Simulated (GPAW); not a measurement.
Input of a GPAW 26.7.0 run:

File run.py:

```python
import numpy as np
from ase.constraints import FixAtoms
from ase.io import read, write
from ase.optimize import BFGS
from gpaw import GPAW, PW

atoms = read('Ga.xyz')
atoms.pbc = (True, True, False)
atoms.set_constraint(FixAtoms([0, 1, 2]))

calc = GPAW(mode=PW(450),
            xc='MGGA_X_R2SCAN+MGGA_C_R2SCAN',
            kpts={'size': (9, 9, 1), 'gamma': True},
            occupations={'name': 'fermi-dirac', 'width': 0.05},
            nbands=22,
            convergence={'density': 1e-05, 'energy': 1e-05},
            maxiter=150,
            poissonsolver={'dipolelayer': 'xy'},
            symmetry={'extra_ids': [1, 1, 1, 0, 0, 0], 'tolerance': 0.001},
            txt='gpaw.txt')
atoms.calc = calc
opt = BFGS(atoms, trajectory='relax.traj', logfile='-')
done = opt.run(fmax=0.02, steps=60)
calc.write('gs.gpw')
write('result.traj', atoms)
print('Converged:', done)
print('Cell:', atoms.cell.cellpar().round(4))
print('Volume:', round(atoms.get_volume(), 4))
print(atoms.get_scaled_positions().round(5))

v = calc.get_electrostatic_potential().mean(axis=(0, 1))
z = np.arange(len(v)) * atoms.cell[2, 2] / len(v)
ef = calc.get_fermi_level()
np.savetxt('planar.dat', np.c_[z, v], fmt='%.4f')
below, above = np.interp([1.5, atoms.cell[2, 2] - 1.5], z, v) - ef
print(f'Work functions: bottom {below:.4f} eV, top {above:.4f} eV')
print('Dipole moment:', *calc.get_dipole_moment().round(5), 'e A')
```

The input Ga.xyz:

```xyz
6
Lattice="2.9851085407 -0.0000000000 0.0000000000 0.3437091101 2.9652549718 -0.0000000000 0.0000000000 0.0000000000 24.9277792079" Properties=species:S:1:pos:R:3 pbc="T T T"
Ga     1.6644088254      1.4826274859      7.5000000000
Ga     0.0000000000      0.0000000000      9.4855558416
Ga     1.6644088254      1.4826274859     11.4711116831
Ga     0.0000000000      0.0000000000     13.4566675247
Ga     1.6644088254      1.4826274859     15.4422233663
Ga     0.0000000000      0.0000000000     17.4277792079
```

Potentials or basis: GPAW PAW data sets (gpaw-data 1.2.1), pw.

The run is started by

```sh
$ OMP_NUM_THREADS=1 python run.py
```

(1) What does it give for the band gap on the k mesh?

(2) Estimate the work function of the upper face.

## Answers

(1) none (metal or under the smearing width).

(2) 4.35 eV.

Caveat: the real-space grid changes only in steps as the cell moves.

Timing: the r2SCAN relaxation behind this (6 atoms in its input) took 29 min (wall time) on one thread of Arm Neoverse V1. The host was shared, so the time is rough.
